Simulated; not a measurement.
# CH6O2Si: one molecule under many settings

Aim: run CH6O2Si under a spread of inputs, and see what each costs and gives.

Program: an electronic-structure code, Gaussian basis. Level of theory: the settings change from run to run. These are calculated values, not measurements.

## Step 1: The molecule

The structure was relaxed beforehand with PBE0-D4 in a triple-zeta def2 set.

10 atoms, charge 0, spin multiplicity 1.

Atoms are counted from 1 here; the program's logs count them from 0.

Bond lengths: O1–C2 1.422 Å, O1–H5 0.962 Å, C2–Si3 1.881 Å, C2–H6 1.094 Å, C2–H7 1.101 Å, Si3–O4 1.658 Å, Si3–H8 1.492 Å, Si3–H9 1.482 Å, O4–H10 0.957 Å. Angles: C2–O1–H5 108.0°, O1–C2–Si3 110.3°, O1–C2–H6 107.1°, O1–C2–H7 111.3°, Si3–C2–H6 110.6°, Si3–C2–H7 111.0°, H6–C2–H7 106.3°, C2–Si3–O4 107.3°, C2–Si3–H8 111.0°, C2–Si3–H9 110.8°, O4–Si3–H8 110.9°, O4–Si3–H9 106.1°, H8–Si3–H9 110.6°, Si3–O4–H10 117.7°.

## Step 2: LC-wPBE/def2-TZVP

This run has atoms shaken by 0.03 Å.

in.yaml

```yaml
crystal:
  periodic: [false, false, false]
  atoms:
    - {symbol: O, position_ang: [-1.397426, 1.164627, 0.187080]}
    - {symbol: C, position_ang: [-0.187082, 0.727224, 0.777073]}
    - {symbol: Si, position_ang: [0.366169, -0.909749, 0.040660]}
    - {symbol: O, position_ang: [0.320343, -0.698599, -1.686680]}
    - {symbol: H, position_ang: [-1.350254, 1.045071, -0.749666]}
    - {symbol: H, position_ang: [-0.464948, 0.566573, 1.910144]}
    - {symbol: H, position_ang: [0.550626, 1.474090, 0.803702]}
    - {symbol: H, position_ang: [1.725247, -1.198928, 0.515572]}
    - {symbol: H, position_ang: [-0.577211, -2.020178, 0.327011]}
    - {symbol: H, position_ang: [1.157862, -0.349344, -2.031627]}
basis:
  gaussian: {orbitals: def2-TZVP}
hamiltonian: {xc: {name: LC-wPBE}}
output: {forces: true}
```

Command:

```sh
dft run in.yaml --threads 2 --pin off --events-out ev --progress --plain --max-ram 4352MiB
```

The log of the run, cut to the lines that bear on the results:

```text
Functional definition: LC-wPBE
  name "LC-wPBE"
  cite "Vydrov & Scuseria, J. Chem. Phys. 125, 234109 (2006) doi:10.1063/1.2409292"
  cite "Heyd & Scuseria, J. Chem. Phys. 120, 7274 (2004) doi:10.1063/1.1668634"
  cite "Ernzerhof & Perdew, J. Chem. Phys. 109, 3313 (1998) doi:10.1063/1.476928"
  cite "Perdew, Burke & Ernzerhof, Phys. Rev. Lett. 77, 3865 (1996) doi:10.1103/PhysRevLett.77.3865"
  parent pbe
[...]
998 factors; their error is unknown
360 factors; integrals over basis functions are off by at most 1.7e-5 eV
[...]
mean field -13104.15716338 eV, -481.5688934376 hartree, gradient 3.3e-5 eV, S^2 0.000000; 0 other end points of the search recorded, 0 dependent functions left out
[...]
reference -13104.15716339 eV, -481.5688934379 hartree; 21, 21 occupied and 145, 145 virtual orbitals, 998 factors
Total energy: -13104.15716339 eV, -481.5688934379 hartree
Atom 0 at    -1.397426     1.164627     0.187080 Å, force    -0.103892     0.276000     0.651109 eV/Å
Atom 1 at    -0.187082     0.727224     0.777073 Å, force    -2.033723    -1.731992     2.450543 eV/Å
Atom 2 at     0.366169    -0.909749     0.040660 Å, force    -0.418510     0.530936    -1.805370 eV/Å
Atom 3 at     0.320343    -0.698599    -1.686680 Å, force     0.675422    -0.083874     1.774767 eV/Å
Atom 4 at    -1.350254     1.045071    -0.749666 Å, force     0.105885    -0.104539    -0.913997 eV/Å
Atom 5 at    -0.464948     0.566573     1.910144 Å, force     0.666996     0.106820    -2.009697 eV/Å
Atom 6 at     0.550626     1.474090     0.803702 Å, force     1.229649     1.213340    -0.235995 eV/Å
Atom 7 at     1.725247    -1.198928     0.515572 Å, force     0.292462    -0.187451    -0.004993 eV/Å
Atom 8 at    -0.577211    -2.020178     0.327011 Å, force     0.112105     0.174584    -0.003627 eV/Å
Atom 9 at     1.157862    -0.349344    -2.031627 Å, force    -0.526395    -0.193823     0.097260 eV/Å
Dipole moment:     0.514017     0.004354    -0.018577 e Å
```

Run time: 3.1 s. Hardware: 2 threads of Arm Neoverse V1, shared host.

Largest force 3.625 eV/Å, dipole 2.47 D.

## Step 3: HSE06/cc-pVTZ

This run has D4 dispersion.

in.yaml

```yaml
crystal:
  periodic: [false, false, false]
  atoms:
    - {symbol: O, position_ang: [-1.443887, 1.148124, 0.182561]}
    - {symbol: C, position_ang: [-0.242975, 0.717202, 0.811168]}
    - {symbol: Si, position_ang: [0.375364, -0.872979, 0.019459]}
    - {symbol: O, position_ang: [0.330473, -0.654715, -1.623279]}
    - {symbol: H, position_ang: [-1.326022, 1.070196, -0.769250]}
    - {symbol: H, position_ang: [-0.473717, 0.557312, 1.868885]}
    - {symbol: H, position_ang: [0.529092, 1.501538, 0.777983]}
    - {symbol: H, position_ang: [1.758485, -1.195102, 0.475526]}
    - {symbol: H, position_ang: [-0.545487, -1.997227, 0.309958]}
    - {symbol: H, position_ang: [1.121772, -0.325550, -2.050113]}
basis:
  gaussian: {orbitals: cc-pVTZ}
hamiltonian: {xc: {name: HSE06}, dispersion: d4}
output: {forces: true}
```

Launched as before.

The log of the run, cut to the lines that bear on the results:

```text
Functional definition: HSE06
  name "HSE06"
  cite "Heyd, Scuseria & Ernzerhof, J. Chem. Phys. 118, 8207 (2003) doi:10.1063/1.1564060"
  cite "Krukau, Vydrov, Izmaylov & Scuseria, J. Chem. Phys. 125, 224106 (2006) doi:10.1063/1.2404663"
  cite "Heyd & Scuseria, J. Chem. Phys. 120, 7274 (2004) doi:10.1063/1.1668634"
  cite "Ernzerhof & Perdew, J. Chem. Phys. 109, 3313 (1998) doi:10.1063/1.476928"
  cite "Perdew, Burke & Ernzerhof, Phys. Rev. Lett. 77, 3865 (1996) doi:10.1103/PhysRevLett.77.3865"
  parent pbe
[...]
  # The whole range is PBE's own exchange, as in plane waves. The composition of these papers is wPBEh.
[...]
1151 factors; their error is unknown
107 factors; integrals over basis functions are off by at most 4.0e-7 eV
[...]
Atom 0 at    -1.443887     1.148124     0.182561 Å, force    -0.022675    -0.005617    -0.070980 eV/Å
Atom 1 at    -0.242975     0.717202     0.811168 Å, force    -0.021238     0.088739     0.044232 eV/Å
Atom 2 at     0.375364    -0.872979     0.019459 Å, force     0.041702    -0.031131     0.147350 eV/Å
Atom 3 at     0.330473    -0.654715    -1.623279 Å, force     0.030204     0.041260    -0.262043 eV/Å
Atom 4 at    -1.326022     1.070196    -0.769250 Å, force     0.011410     0.001374     0.071585 eV/Å
Atom 5 at    -0.473717     0.557312     1.868885 Å, force     0.008431     0.010075    -0.013211 eV/Å
Atom 6 at     0.529092     1.501538     0.777983 Å, force    -0.007058    -0.016706     0.010773 eV/Å
Atom 7 at     1.758485    -1.195102     0.475526 Å, force     0.052029    -0.022911     0.024652 eV/Å
Atom 8 at    -0.545487    -1.997227     0.309958 Å, force    -0.035829    -0.046197     0.007156 eV/Å
Atom 9 at     1.121772    -0.325550    -2.050113 Å, force    -0.056977    -0.018885     0.040485 eV/Å
Dipole moment:     0.473683     0.049730    -0.130946 e Å
```

It took 5.5 s on 2 threads of Arm Neoverse V1, shared host; peak memory 0.48 GiB.

Largest force 0.267 eV/Å, dipole 2.37 D.

## Step 4: PBE0-DH/x2c-TZVPPall

Set apart from the defaults: atoms shaken by 0.08 Å, density fitting with cc-pVTZ-jkfit, a grid of angular degree 11.

in.yaml

```yaml
crystal:
  periodic: [false, false, false]
  atoms:
    - {symbol: O, position_ang: [-1.527075, 1.167955, 0.195700]}
    - {symbol: C, position_ang: [-0.187766, 0.733582, 0.851459]}
    - {symbol: Si, position_ang: [0.227241, -0.902639, -0.013181]}
    - {symbol: O, position_ang: [0.324700, -0.567288, -1.712541]}
    - {symbol: H, position_ang: [-1.306224, 1.156125, -0.758204]}
    - {symbol: H, position_ang: [-0.466917, 0.650584, 1.839726]}
    - {symbol: H, position_ang: [0.552010, 1.654619, 0.847000]}
    - {symbol: H, position_ang: [1.718268, -1.353501, 0.534618]}
    - {symbol: H, position_ang: [-0.489773, -1.836831, 0.352025]}
    - {symbol: H, position_ang: [1.007926, -0.229923, -2.034855]}
basis:
  gaussian: {orbitals: x2c-TZVPPall, fitting: {mean_field: cc-pVTZ-jkfit}, final_grid: {core_spheres: 5, valence_spheres: 4, degree: 11}}
hamiltonian: {xc: {name: PBE0-DH}}
output: {forces: true}
```

Same command.

The log of the run, cut to the lines that bear on the results:

```text
Functional definition: PBE0-DH
  name "PBE0-DH"
  cite "Brémond & Adamo, J. Chem. Phys. 135, 024106 (2011) doi:10.1063/1.3604569"
  cite "Perdew, Burke & Ernzerhof, Phys. Rev. Lett. 77, 3865 (1996) doi:10.1103/PhysRevLett.77.3865"
[...]
538 factors; integrals over basis functions are off by at most 9.9e-1 eV
[...]
mean field -13114.53965259 eV, -481.9504428784 hartree, gradient 4.4e-6 eV, S^2 0.000000; 0 other end points of the search recorded, 0 dependent functions left out
8 core orbitals not correlated: weight in the atoms' cores, before any rotation towards them, 1.000 or more for the frozen orbitals, at most 0.000 for the correlated occupied ones
reference -13114.53966846 eV, -481.9504434617 hartree; 13, 13 occupied and 198, 198 virtual orbitals, 538 factors
second order -26.06277512 eV of doubles, -0.00000000 eV of singles
[...]
Relativity: scalar
Atom 0 at    -1.527075     1.167955     0.195700 Å, force     2.646659    -0.759146    -0.308452 eV/Å
Atom 1 at    -0.187766     0.733582     0.851459 Å, force    -0.772535     2.573700    -3.022806 eV/Å
Atom 2 at     0.227241    -0.902639    -0.013181 Å, force     7.786368     6.655327    -2.884593 eV/Å
Atom 3 at     0.324700    -0.567288    -1.712541 Å, force    -9.775545    -5.177577     6.556824 eV/Å
Atom 4 at    -1.306224     1.156125    -0.758204 Å, force    -0.437720     0.146246     0.997527 eV/Å
Atom 5 at    -0.466917     0.650584     1.839726 Å, force    -0.485103    -0.552657     2.263282 eV/Å
Atom 6 at     0.552010     1.654619     0.847000 Å, force    -1.289338    -2.150602    -0.421522 eV/Å
Atom 7 at     1.718268    -1.353501     0.534618 Å, force    -1.735386     0.576622    -0.840648 eV/Å
Atom 8 at    -0.489773    -1.836831     0.352025 Å, force    -5.047304    -5.713071     1.677919 eV/Å
Atom 9 at     1.007926    -0.229923    -2.034855 Å, force     9.109903     4.401158    -4.017532 eV/Å
Dipole moment:     0.354196    -0.017610    -0.030140 e Å
```

Run time: 5.5 s. Hardware: 2 threads of Arm Neoverse V1, shared host; peak memory 0.51 GiB.

Largest force 12.859 eV/Å, dipole 1.71 D.

## Step 5: B97M-V/aug-cc-pVDZ

Set apart from the defaults: coordinates scaled by 1.25, high accuracy, the search for lower states set to full.

in.yaml

```yaml
crystal:
  periodic: [false, false, false]
  atoms:
    - {symbol: O, position_ang: [-1.804859, 1.435156, 0.228202]}
    - {symbol: C, position_ang: [-0.303719, 0.896503, 1.013960]}
    - {symbol: Si, position_ang: [0.469205, -1.091224, 0.024324]}
    - {symbol: O, position_ang: [0.413091, -0.818393, -2.029098]}
    - {symbol: H, position_ang: [-1.657527, 1.337745, -0.961562]}
    - {symbol: H, position_ang: [-0.592146, 0.696639, 2.336106]}
    - {symbol: H, position_ang: [0.661365, 1.876922, 0.972479]}
    - {symbol: H, position_ang: [2.198106, -1.493877, 0.594408]}
    - {symbol: H, position_ang: [-0.681859, -2.496534, 0.387447]}
    - {symbol: H, position_ang: [1.402216, -0.406938, -2.562642]}
basis:
  gaussian: {orbitals: aug-cc-pVDZ}
hamiltonian: {xc: {name: B97M-V}}
accuracy: high
scf: {lower_state_search: full}
output: {forces: true}
```

Launched as before.

The log of the run, cut to the lines that bear on the results:

```text
Functional definition: B97M-V
  name "B97M-V"
  cite "Mardirossian & Head-Gordon, J. Chem. Phys. 142, 074111 (2015) doi:10.1063/1.4907719"
  cite "Becke, J. Chem. Phys. 107, 8554 (1997) doi:10.1063/1.475007"
  cite "Vydrov & Van Voorhis, J. Chem. Phys. 133, 244103 (2010) doi:10.1063/1.3521275"
  # Of w^i u^j: cxij and so on, Table III.
[...]
  gx(w, u) = cx00 + cx01*u + cx02*u^2 + (cx10 + cx11*u)*w
  gss(w, u) = css00 + css02*u^2 + css10*w + (css32*w^3 + css42*w^4)*u^2
  gos(w, u) = cos00 + cos01*u + cos03*u^3 + cos10*w + cos32*w^3*u^2
[...]
      + integral(e_c_pw_mod_opposite_spin*gos(b97_w_opposite, b97_u_opposite)) + vv10(b, c)
3108 factors; integrals over basis functions are off by at most 3.5e-9 eV
[...]
mean field -13096.49715498 eV, -481.2873933208 hartree, gradient 5.0e-8 eV, S^2 0.000000; 0 other end points of the search recorded, 0 dependent functions left out
[...]
Atom 0 at    -1.804859     1.435156     0.228202 Å, force     3.925353    -1.604385    -3.050072 eV/Å
Atom 1 at    -0.303719     0.896503     1.013960 Å, force    -0.078167     1.049959     0.673301 eV/Å
Atom 2 at     0.469205    -1.091224     0.024324 Å, force     0.031155     0.491151    -1.306204 eV/Å
Atom 3 at     0.413091    -0.818393    -2.029098 Å, force     4.073009     1.236006     1.038798 eV/Å
Atom 4 at    -1.657527     1.337745    -0.961562 Å, force    -0.126850     0.263226     5.560682 eV/Å
Atom 5 at    -0.592146     0.696639     2.336106 Å, force     0.567518     0.667937    -4.375186 eV/Å
Atom 6 at     0.661365     1.876922     0.972479 Å, force    -3.183455    -2.996044    -0.094613 eV/Å
Atom 7 at     2.198106    -1.493877     0.594408 Å, force    -2.562361     0.621061    -0.856585 eV/Å
Atom 8 at    -0.681859    -2.496534     0.387447 Å, force     1.758440     2.194205    -0.684326 eV/Å
Atom 9 at     1.402216    -0.406938    -2.562642 Å, force    -4.404642    -1.923116     3.094207 eV/Å
Dipole moment:     0.527473    -0.022061     0.087120 e Å
```

Wall time 79 s (2 threads of Arm Neoverse V1, shared host); peak memory 0.91 GiB.

Largest force 5.716 eV/Å, dipole 2.57 D.

## Step 6: r2SCAN50/aug-cc-pVDZ

Set apart from the defaults: relativity set to scalar.

in.yaml

```yaml
crystal:
  periodic: [false, false, false]
  atoms:
    - {symbol: O, position_ang: [-1.443887, 1.148124, 0.182561]}
    - {symbol: C, position_ang: [-0.242975, 0.717202, 0.811168]}
    - {symbol: Si, position_ang: [0.375364, -0.872979, 0.019459]}
    - {symbol: O, position_ang: [0.330473, -0.654715, -1.623279]}
    - {symbol: H, position_ang: [-1.326022, 1.070196, -0.769250]}
    - {symbol: H, position_ang: [-0.473717, 0.557312, 1.868885]}
    - {symbol: H, position_ang: [0.529092, 1.501538, 0.777983]}
    - {symbol: H, position_ang: [1.758485, -1.195102, 0.475526]}
    - {symbol: H, position_ang: [-0.545487, -1.997227, 0.309958]}
    - {symbol: H, position_ang: [1.121772, -0.325550, -2.050113]}
basis:
  gaussian: {orbitals: aug-cc-pVDZ}
hamiltonian: {xc: {name: r2SCAN50}, pseudopotentials: {relativity: scalar}}
output: {forces: true}
```

Same command.

The log of the run, cut to the lines that bear on the results:

```text
Functional definition: r2SCAN50
  name "r2SCAN50"
  cite "Bursch, Neugebauer, Ehlert & Grimme, J. Chem. Phys. 156, 134105 (2022) doi:10.1063/5.0086040"
  cite "Furness, Kaplan, Ning, Perdew & Sun, J. Phys. Chem. Lett. 11, 8208 (2020) doi:10.1021/acs.jpclett.0c02405"
  cite "Furness, Kaplan, Ning, Perdew & Sun, J. Phys. Chem. Lett. 11, 9248 (2020) doi:10.1021/acs.jpclett.0c03077"
  parent r2scan
[...]
1456 factors; integrals over basis functions are off by at most 7.3e-4 eV
[...]
mean field -13120.71839652 eV, -482.1775075298 hartree, gradient 3.6e-5 eV, S^2 0.000000; 0 other end points of the search recorded, 0 dependent functions left out
[...]
reference -13120.71841147 eV, -482.1775080790 hartree; 21, 21 occupied and 129, 129 virtual orbitals, 1456 factors
Total energy: -13120.71841147 eV, -482.1775080790 hartree
Relativity: scalar
Atom 0 at    -1.443887     1.148124     0.182561 Å, force     0.424322    -0.162155    -0.413084 eV/Å
Atom 1 at    -0.242975     0.717202     0.811168 Å, force    -0.161476     0.136384    -0.011826 eV/Å
Atom 2 at     0.375364    -0.872979     0.019459 Å, force     0.011029    -0.148295     0.742582 eV/Å
Atom 3 at     0.330473    -0.654715    -1.623279 Å, force     0.405792     0.286046    -0.905360 eV/Å
Atom 4 at    -1.326022     1.070196    -0.769250 Å, force    -0.087994     0.058450     0.549506 eV/Å
Atom 5 at    -0.473717     0.557312     1.868885 Å, force     0.000536     0.021664    -0.121570 eV/Å
Atom 6 at     0.529092     1.501538     0.777983 Å, force    -0.139227    -0.077775    -0.032592 eV/Å
Atom 7 at     1.758485    -1.195102     0.475526 Å, force    -0.045155     0.022823    -0.025446 eV/Å
Atom 8 at    -0.545487    -1.997227     0.309958 Å, force     0.020818     0.031292    -0.013188 eV/Å
Atom 9 at     1.121772    -0.325550    -2.050113 Å, force    -0.428644    -0.168433     0.230980 eV/Å
Dipole moment:     0.516242     0.025199    -0.093258 e Å
```

Run time: 8.5 s. Hardware: 2 threads of Arm Neoverse V1, shared host.

Largest force 1.033 eV/Å, dipole 2.52 D.

## Step 7: LC-wPBE/x2c-TZVPPall

in.yaml: that of step 6 with these lines changed.

```diff
@@ -14,4 +14,3 @@
 basis:
-  gaussian: {orbitals: aug-cc-pVDZ}
-hamiltonian: {xc: {name: r2SCAN50}, pseudopotentials: {relativity: scalar}}
-output: {forces: true}
+  gaussian: {orbitals: x2c-TZVPPall}
+hamiltonian: {xc: {name: LC-wPBE}}
```

Same command.

The log of the run, cut to the lines that bear on the results:

```text
Functional definition: LC-wPBE
  name "LC-wPBE"
  cite "Vydrov & Scuseria, J. Chem. Phys. 125, 234109 (2006) doi:10.1063/1.2409292"
  cite "Heyd & Scuseria, J. Chem. Phys. 120, 7274 (2004) doi:10.1063/1.1668634"
  cite "Ernzerhof & Perdew, J. Chem. Phys. 109, 3313 (1998) doi:10.1063/1.476928"
  cite "Perdew, Burke & Ernzerhof, Phys. Rev. Lett. 77, 3865 (1996) doi:10.1103/PhysRevLett.77.3865"
  parent pbe
[...]
1138 factors; their error is unknown
372 factors; integrals over basis functions are off by at most 2.6e-5 eV
[...]
mean field -13124.44285997 eV, -482.3143790368 hartree, gradient 4.6e-5 eV, S^2 0.000000; 0 other end points of the search recorded, 0 dependent functions left out
reference -13124.44285997 eV, -482.3143790371 hartree; 21, 21 occupied and 198, 198 virtual orbitals, 1138 factors
Total energy: -13124.44285997 eV, -482.3143790371 hartree
Relativity: scalar
```

It took 3.6 s on 2 threads of Arm Neoverse V1, shared host.

## Step 8: SVWN5/def2-TZVPD

Options: charge -1, multiplicity 2, restricted open-shell orbitals, atoms shaken by 0.15 Å.

in.yaml

```yaml
crystal:
  periodic: [false, false, false]
  atoms:
    - {symbol: O, position_ang: [-1.479472, 1.432730, 0.122401]}
    - {symbol: C, position_ang: [-0.567031, 0.812251, 0.728481]}
    - {symbol: Si, position_ang: [0.171905, -0.730659, 0.098220]}
    - {symbol: O, position_ang: [0.227922, -0.568163, -1.772072]}
    - {symbol: H, position_ang: [-1.147802, 1.185992, -0.818345]}
    - {symbol: H, position_ang: [-0.480571, 0.447592, 2.054013]}
    - {symbol: H, position_ang: [0.347935, 1.347910, 0.762151]}
    - {symbol: H, position_ang: [1.877692, -1.002557, 0.554435]}
    - {symbol: H, position_ang: [-0.389032, -2.000462, 0.162633]}
    - {symbol: H, position_ang: [0.885767, -0.351707, -2.151584]}
basis:
  gaussian: {orbitals: def2-TZVPD}
total_charge: -1
magnetization: {spin_polarized: false, initial_magnetization: 1}
hamiltonian: {xc: {name: SVWN5}}
output: {forces: true}
```

Same command.

The log of the run, cut to the lines that bear on the results:

```text
Functional definition: SVWN5
  name "SVWN5"
  cite "Dirac, Proc. Camb. Phil. Soc. 26, 376 (1930) doi:10.1017/S0305004100016108"
  cite "Slater, Phys. Rev. 81, 385 (1951) doi:10.1103/PhysRev.81.385"
  cite "Vosko, Wilk & Nusair, Can. J. Phys. 58, 1200 (1980) doi:10.1139/p80-159"
[...]
1123 factors; their error is unknown
[...]
mean field -13034.10522490 eV, -478.9945321813 hartree, gradient 1.5e-5 eV, S^2 0.750000; 7 other end points of the search recorded, 0 dependent functions left out
[...]
reference -13034.10527023 eV, -478.9945338472 hartree; 22, 21 occupied and 192, 193 virtual orbitals, 1123 factors
Total energy: -13034.10527023 eV, -478.9945338472 hartree
Atom 0 at    -1.479472     1.432730     0.122401 Å, force    -4.187928     2.376362    -3.510388 eV/Å
Atom 1 at    -0.567031     0.812251     0.728481 Å, force     4.568142    -4.425354     6.590869 eV/Å
Atom 2 at     0.171905    -0.730659     0.098220 Å, force     3.597236     0.368600    -2.968800 eV/Å
Atom 3 at     0.227922    -0.568163    -1.772072 Å, force   -15.141232    -5.059658    11.125582 eV/Å
Atom 4 at    -1.147802     1.185992    -0.818345 Å, force    -1.291463     0.737999    -0.265951 eV/Å
Atom 5 at    -0.480571     0.447592     2.054013 Å, force    -1.143892     0.986075    -2.945656 eV/Å
Atom 6 at     0.347935     1.347910     0.762151 Å, force     1.922453     1.307285     0.376302 eV/Å
Atom 7 at     1.877692    -1.002557     0.554435 Å, force    -1.976171     0.663982    -0.610957 eV/Å
Atom 8 at    -0.389032    -2.000462     0.162633 Å, force    -1.249097    -1.953165     0.372239 eV/Å
Atom 9 at     0.885767    -0.351707    -2.151584 Å, force    14.901952     4.997872    -8.163241 eV/Å
Dipole moment:    -0.022604    -0.059867     0.612188 e Å
```

It took 10 s on 2 threads of Arm Neoverse V1, shared host.

Largest force 19.459 eV/Å.

(Continued in part 2 of 2.)
